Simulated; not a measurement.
Write the native input for the program that does the following.

* Task: phonons
* Functional: PBEsol
* Potentials or basis: built-in PAW
* Cutoff: 420 eV (not typed: the program's choice for these potentials)
* k mesh: 10 × 10 × 6
* Occupations: fermi-dirac, width 0.05 eV
* Spin: collinear spin, ferromagnetic start
* Starting moments: [0.6, 2.0] μB
* q mesh: 2 × 2 × 2
* Path: [["G", "M", "K", "G", "A", "L", "H", "A"], ["L", "M"], ["K", "H"]]
* Points for each segment of the path: 8

The system is CoIr.

```xyz
2
Lattice="2.6746 0.0000 0.0000 -1.3373 2.3163 0.0000 0.0000 0.0000 4.1025" Properties=species:S:1:pos:R:3 pbc="T T T"
Ir    1.3373    0.7721    2.0513
Co    0.0000    0.0000    0.0000
```

The cell comes from a database or a generator and needn't be the stable form of this composition.

These files were run (other wordings do the same):

input.yaml

```yaml
crystal:
  lattice:
    - [2.6746398389, 0.0, 0.0]
    - [-1.3373199195, 2.3163060465, 0.0]
    - [0.0, 0.0, 4.102521]
  atoms:
    - { symbol: Ir, position: [0.6666666667, 0.3333333333, 0.5], spin: 0.6 }
    - { symbol: Co, position: [0.0, 0.0, 0.0], spin: 2.0 }
hamiltonian:
  xc: pbesol
  pseudopotentials: { kind: paw }
magnetization:
  spin_polarized: true
kpoints:
  mp_grid: { grid: [10, 10, 6] }
scf:
  occupations: { method: fermi_dirac, width: 0.05 }
phonons:
  method: dfpt
  qmesh: [2, 2, 2]
  temperatures: { t_max: 1000, t_step: 100 }
  qpath:
    path:
      - [[0.0, 0.0, 0.0], [0.5, 0.0, 0.0], [0.3333333333, 0.3333333333, 0.0], [0.0, 0.0, 0.0], [0.0, 0.0, 0.5], [0.5, 0.0, 0.5], [0.3333333333, 0.3333333333, 0.5], [0.0, 0.0, 0.5]]
      - [[0.5, 0.0, 0.5], [0.5, 0.0, 0.0]]
      - [[0.3333333333, 0.3333333333, 0.0], [0.3333333333, 0.3333333333, 0.5]]
    npoints: 8
```

Potentials or basis: built-in PAW.

Command:

```console
$ dft run input.yaml --threads 2 --pin off --max-ram 5632MiB --backend cpu --events-out ev --progress --plain --runs-dir out
```

It gave:

* Band gap on the k mesh: none (metal or under the smearing width)
* Net moment: 1.77 μB per cell
* Absolute moment: 1.90 μB per cell
* Site moments: Ir +0.25; Co +1.57 μB

Caveat: the q mesh is small, so phonon branches between its points and thermal values are rough; some levels weren't fully converged.

Wall time 120 s on 2 threads of AMD EPYC 7R43 64-Core Processor (Zen 3), with other jobs on the host, peak memory 0.8 GiB.
